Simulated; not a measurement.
# Cu3Pd: response to strain

Aim: deform Cu3Pd (equal xx and yy strain of -1 %) and compute stress, forces and field gradients with LAPW, PAW and all-electron datasets made for the crystal.

Program: an electronic-structure code. Level of theory: DFT PBEsol, scalar-relativistic. These are calculated values, not measurements.

## Step 1: The system as given

It takes space group P4/mmm (No. 123, tetragonal). Conventional cell: a = 3.697 Å, b = 3.697 Å, c = 3.659 Å, α = 90.00°, β = 90.00°, γ = 90.00°. Cu (site symmetry mmm) is surrounded by 8 Cu at 2.60 to 2.61 Å and 4 Pd at 2.60 Å. Around Cu (site symmetry 4/mmm) lie 8 Cu at 2.60 Å and 4 Pd at 2.61 Å. Pd (site symmetry 4/mmm) is surrounded by 12 Cu at 2.60 to 2.61 Å.

Structure file:

```cif
data_structure
_symmetry_space_group_name_H-M 'P4/mmm'
_symmetry_Int_Tables_number 123
_cell_length_a 3.6970
_cell_length_b 3.6970
_cell_length_c 3.6590
_cell_angle_alpha 90.000
_cell_angle_beta 90.000
_cell_angle_gamma 90.000
_cell_volume 50.01
loop_
_atom_site_label
_atom_site_type_symbol
_atom_site_symmetry_multiplicity
_atom_site_Wyckoff_symbol
_atom_site_fract_x
_atom_site_fract_y
_atom_site_fract_z
_atom_site_occupancy
Cu1 Cu 2 e 0.00000 0.50000 0.50000 1
Cu2 Cu 1 c 0.50000 0.50000 0.00000 1
Pd1 Pd 1 a 0.00000 0.00000 0.00000 1
```

The file gives the conventional cell by its symmetry; the runs use the cell typed in the input.

Atoms are numbered in the order of the input: Cu1, Cu2, Cu3, Pd4.

## Step 2: The deformed structure

Space group P4/mmm before, P4/mmm after.

## Step 3: LAPW, all electrons

The input, input.yaml:

```yaml
crystal:
  lattice:
    - [3.66003, 0.0, 0.0]
    - [0.0, 3.66003, 0.0]
    - [0.0, 0.0, 3.659]
  atoms:
    - { symbol: Cu, position: [0.0, 0.5, 0.5] }
    - { symbol: Cu, position: [0.5, 0.0, 0.5] }
    - { symbol: Cu, position: [0.5, 0.5, 0.0] }
    - { symbol: Pd, position: [0.0, 0.0, 0.0] }
kpoints:
  mp_grid: { grid: [11, 11, 11] }
  band_path:
    path:
      - [0.0, 0.0, 0.0]
      - [0.0, 0.5, 0.0]
      - [0.5, 0.5, 0.0]
      - [0.0, 0.0, 0.0]
      - [0.0, 0.0, 0.5]
      - [0.0, 0.5, 0.5]
      - [0.5, 0.5, 0.5]
      - [0.0, 0.0, 0.5]
      - [0.0, 0.5, 0.0]
    npoints: 5
scf:
  occupations: { method: fermi_dirac, width: 0.05 }
hamiltonian:
  xc: pbesol
  pseudopotentials: { kind: all_electron, lapw: { basis_error: 0.001 } }
output:
  forces: true
  stress: true
  eigenvalues: true
```

Launch:

```sh
$ dft run input.yaml --threads 1 --pin off --max-ram 4096MiB --backend cpu --events-out ev --progress --plain --runs-dir out
```

What it wrote, shortened:

```text
LAPW: plane waves up to 8.816 Å⁻¹, error target 1.0e-3 eV per atom; small_component_spin mean_spin; Cu in spheres of 1.275 Å, 19 of its electrons in bands, Dirac shells []; Pd in spheres of 1.312 Å, 28 of its electrons in bands, Dirac shells []
[...]
Pseudopotentials: kind: all_electron
Pseudopotential: Cu, LAPW, valence charge 19, Koelling and Harmon's equation, gaussian nucleus
Pseudopotential: Pd, LAPW, valence charge 28, Koelling and Harmon's equation, gaussian nucleus
Functional definition: PBEsol
[...]
Crystal: 4 atoms, lattice volume = 49.015 Å³
Basis set: ecut = 296.1431898186198 eV, 587 PW (Γ), exchange–correlation at level 2
Bands: 51, of which v1, the nominal top of the filled ones, is band 43 counted from 1 (42 counted from 0)
Symmetry: 16 space group operations
Space group: P4/mmm (ITA 123), of the structure as read, at distance tolerance 3.7e-5 Å
k-points: 126 of 1331
[...]
SCF iter   1: F=—  HF=-272238.679771 eV  |F-HF|=—  |Δ(HF+E_count)|=         —  Δρ=6.89e-2  dr2=2.81e0  ethr=3.30e-3  ⟨swp⟩=2.0  Hψ=43724  notcnv=0
[...]
SCF iter  13: F=-272234.570370 eV  HF=-272234.570370 eV  |F-HF|=8.91e-9  |Δ(HF+E_count)|=   5.15e-8  Δρ=3.09e-6  dr2=4.22e-9  ethr=2.86e-11  ⟨swp⟩=2.1  Hψ=18463  notcnv=0
[...]
NSCF: frozen V_eff on 41 k-points
SCF converged after 13 iterations
Free energy (F): -272234.570370 eV
[...]
E sigma→0 (E₀):  -272234.563856 eV
Entropy (-TS):   -0.013028 eV (-3.257 meV/atom)
Fermi energy:    18.265645 eV
[...]
--- Forces (eV/Å), atoms counted from 1 ---
  atom   1  Cu    -0.00000000    -0.00000000     0.00000000
  atom   2  Cu     0.00000000    -0.00000000     0.00000000
  atom   3  Cu    -0.00000000    -0.00000000     0.00000000
  atom   4  Pd     0.00000000     0.00000000     0.00000000
[...]
--- Stress (GPa, compression-positive) ---
       -0.719072       0.000000       0.000000
        0.000000      -0.719072       0.000000
        0.000000       0.000000      -0.700729
  P = ⅓ Tr σ = -0.7130 GPa (-7.130 kbar)
--- Band table (eV; the first three rows and the last of 126) ---
[...]
```

Wall time 83 s (1 thread of Intel Xeon 6975P-C (Granite Rapids), shared host); peak memory 1.1 GiB.

This run gives: pressure -0.71 GPa; no gap.

## Step 4: PAW on the default files

The input, input.yaml:

```yaml
crystal:
  lattice:
    - [3.66003, 0.0, 0.0]
    - [0.0, 3.66003, 0.0]
    - [0.0, 0.0, 3.659]
  atoms:
    - { symbol: Cu, position: [0.0, 0.5, 0.5] }
    - { symbol: Cu, position: [0.5, 0.0, 0.5] }
    - { symbol: Cu, position: [0.5, 0.5, 0.0] }
    - { symbol: Pd, position: [0.0, 0.0, 0.0] }
kpoints:
  mp_grid: { grid: [11, 11, 11] }
scf:
  occupations: { method: fermi_dirac, width: 0.05 }
hamiltonian:
  xc: pbesol
  pseudopotentials: { kind: paw }
output:
  forces: true
  stress: true
  eigenvalues: true
  efg: { contact_densities: true }
```

Launch:

```sh
$ dft run input.yaml --threads 1 --pin off --max-ram 4096MiB --backend cpu --events-out ev --progress --plain --runs-dir out
```

What it wrote, shortened:

```text
Pd: output.efg is read without spin–orbit coupling, which moves field gradients at and beside such atoms by some per cent and up to a factor of two; PAW files take it under magnetization.noncollinear and magnetization.spin_orbit
[...]
Pseudopotentials: kind: paw
Pseudopotential: Cu, paw, valence charge 19, recommended cutoff 420 eV (normal)
Pseudopotential: Pd, paw, valence charge 18, recommended cutoff 420 eV (normal)
[... 1 set-up line as earlier in the session ...]
[...]
Crystal: 4 atoms, lattice volume = 49.015 Å³
Basis set: ecut = 420 eV, 949 PW (Γ), exchange–correlation on 50×50×50 points (8 copies of the dense FFT grid, shifted against one another)
Bands: 45, of which v1, the nominal top of the filled ones, is band 38 counted from 1 (37 counted from 0)
[... 2 set-up lines as earlier in the session ...]
k-points: 126 of 1331
[...]
--- Stress (GPa, compression-positive) ---
       -0.708136       0.000000       0.000000
        0.000000      -0.708136       0.000000
        0.000000       0.000000      -0.689572
  P = ⅓ Tr σ = -0.7019 GPa (-7.019 kbar)
--- PAW observables at the nuclei: V_zz in 10²¹ V/m², potentials from the cell's mean, atoms counted from 1 ---
  atom   1  Cu V_zz =    +2.598169   η = 0.0005   by run symmetry: allowed
            electrostatic potential = -3763.619848 V   contact ρ = 147255.397266 e/Å³
  atom   2  Cu V_zz =    +2.598169   η = 0.0005   by run symmetry: allowed
            electrostatic potential = -3763.619848 V   contact ρ = 147255.397266 e/Å³
  atom   3  Cu V_zz =    +2.596549   η = 0.0000   by run symmetry: allowed
            electrostatic potential = -3763.619209 V   contact ρ = 147255.393338 e/Å³
  atom   4  Pd V_zz =    -0.000975   η = 0.0000   by run symmetry: allowed
            electrostatic potential = -7252.315266 V   contact ρ = 864354.980357 e/Å³
--- Band table (eV; the first three rows and the last of 126) ---
[...]
```

Run time: 8.9 s. Hardware: 1 thread of Intel Xeon 6975P-C (Granite Rapids), shared host; peak memory 0.57 GiB.

Read from it: pressure -0.70 GPa; no gap; Vzz Cu1 2.60 (η = 0.00), Cu3 2.60 (η = 0.00), Pd4 0 (by symmetry or below 0.004) (10²¹ V/m²).

## Step 5: All-electron PAW on datasets made for the crystal

input.yaml, as its differences from that of step 4:

```diff
@@ -16,3 +16,3 @@
   xc: pbesol
-  pseudopotentials: { kind: paw }
+  pseudopotentials: { kind: all_electron, datasets: crystal }
 output:
```

Launch:

```sh
$ dft run input.yaml --threads 1 --pin off --max-ram 4096MiB --backend cpu --events-out ev --progress --plain --runs-dir out
```

What it wrote, shortened:

```text
[...]
Pd: output.efg is read without spin–orbit coupling, which moves field gradients at and beside such atoms by some per cent and up to a factor of two; PAW files take it under magnetization.noncollinear and magnetization.spin_orbit
[...]
[... 1 set-up line as earlier in the session ...]
Pseudopotential: Cu, paw, valence charge 19, recommended cutoff 300 eV (normal), Koelling and Harmon's equation, gaussian nucleus
Pseudopotential: Pd, paw, valence charge 18, recommended cutoff 300 eV (normal), Koelling and Harmon's equation, gaussian nucleus
[... 1 set-up line as earlier in the session ...]
[...]
Crystal: 4 atoms, lattice volume = 49.015 Å³
Basis set: ecut = 300 eV, 587 PW (Γ), exchange–correlation on 48×48×48 points (8 copies of the dense FFT grid, shifted against one another)
Bands: 26, of which v1, the nominal top of the filled ones, is band 22 counted from 1 (21 counted from 0)
[...]
        0.000000      -0.719248       0.000000
        0.000000       0.000000      -0.700769
  P = ⅓ Tr σ = -0.7131 GPa (-7.131 kbar)
  It holds what live shells' own plane waves past their cutoff add
--- PAW observables at the nuclei: V_zz in 10²¹ V/m², potentials from the cell's mean, atoms counted from 1 ---
  atom   1  Cu V_zz =    +2.640191   η = 0.0005   by run symmetry: allowed
            electrostatic potential = -3762.130214 V   contact ρ = 147325.749151 e/Å³
  atom   2  Cu V_zz =    +2.640191   η = 0.0005   by run symmetry: allowed
            electrostatic potential = -3762.130214 V   contact ρ = 147325.749153 e/Å³
  atom   3  Cu V_zz =    +2.638341   η = 0.0000   by run symmetry: allowed
            electrostatic potential = -3762.129479 V   contact ρ = 147325.744421 e/Å³
  atom   4  Pd V_zz =    -0.000939   η = 0.0000   by run symmetry: allowed
            electrostatic potential = -7250.493308 V   contact ρ = 864356.362548 e/Å³
--- Band table (eV; the first three rows and the last of 126) ---
[... band rows left out ...]
[...]
```

It took 31 s on 1 thread of Intel Xeon 6975P-C (Granite Rapids), shared host; peak memory 1.1 GiB.

Result: pressure -0.71 GPa; no gap; Vzz Cu1 2.64 (η = 0.00), Cu3 2.64 (η = 0.00), Pd4 0 (by symmetry or below 0.004) (10²¹ V/m²).

## Step 6: Side by side

Stress (GPa, compression positive):

| method | xx | yy | zz | yz | xz | xy |
| --- | --- | --- | --- | --- | --- | --- |
| LAPW | -0.72 | -0.72 | -0.70 | 0.00 | 0.00 | 0.00 |
| PAW | -0.71 | -0.71 | -0.69 | 0.00 | 0.00 | 0.00 |
| crystal datasets | -0.72 | -0.72 | -0.70 | 0.00 | 0.00 | 0.00 |

```
          method  pressure (GPa)  Vzz Cu1 (10²¹ V/m²)  Vzz Cu3 (10²¹ V/m²)  SCF cycles, by the record's count
            LAPW           -0.71                    –                    –                                 13
             PAW           -0.70                 2.60                 2.60                                  7
crystal datasets           -0.71                 2.64                 2.64                                 12
```

## Step 7: Outcome

| quantity | value |
| --- | --- |
| pressure | LAPW -0.71, PAW -0.70, crystal datasets -0.71 GPa |
| largest shear or deviatoric stress (LAPW) | 0.01 GPa |

The largest part of the stress beyond the pressure is 0.01 GPa in size, in the zz component; the atoms are carried along and not relaxed. No run of the undeformed cell stands beside it, so pressure and stress hold what the given cell had before the change, as far as its symmetry allows. PAW: stress within 0.02 GPa of LAPW. Crystal datasets: stress within 0.01 GPa of LAPW.
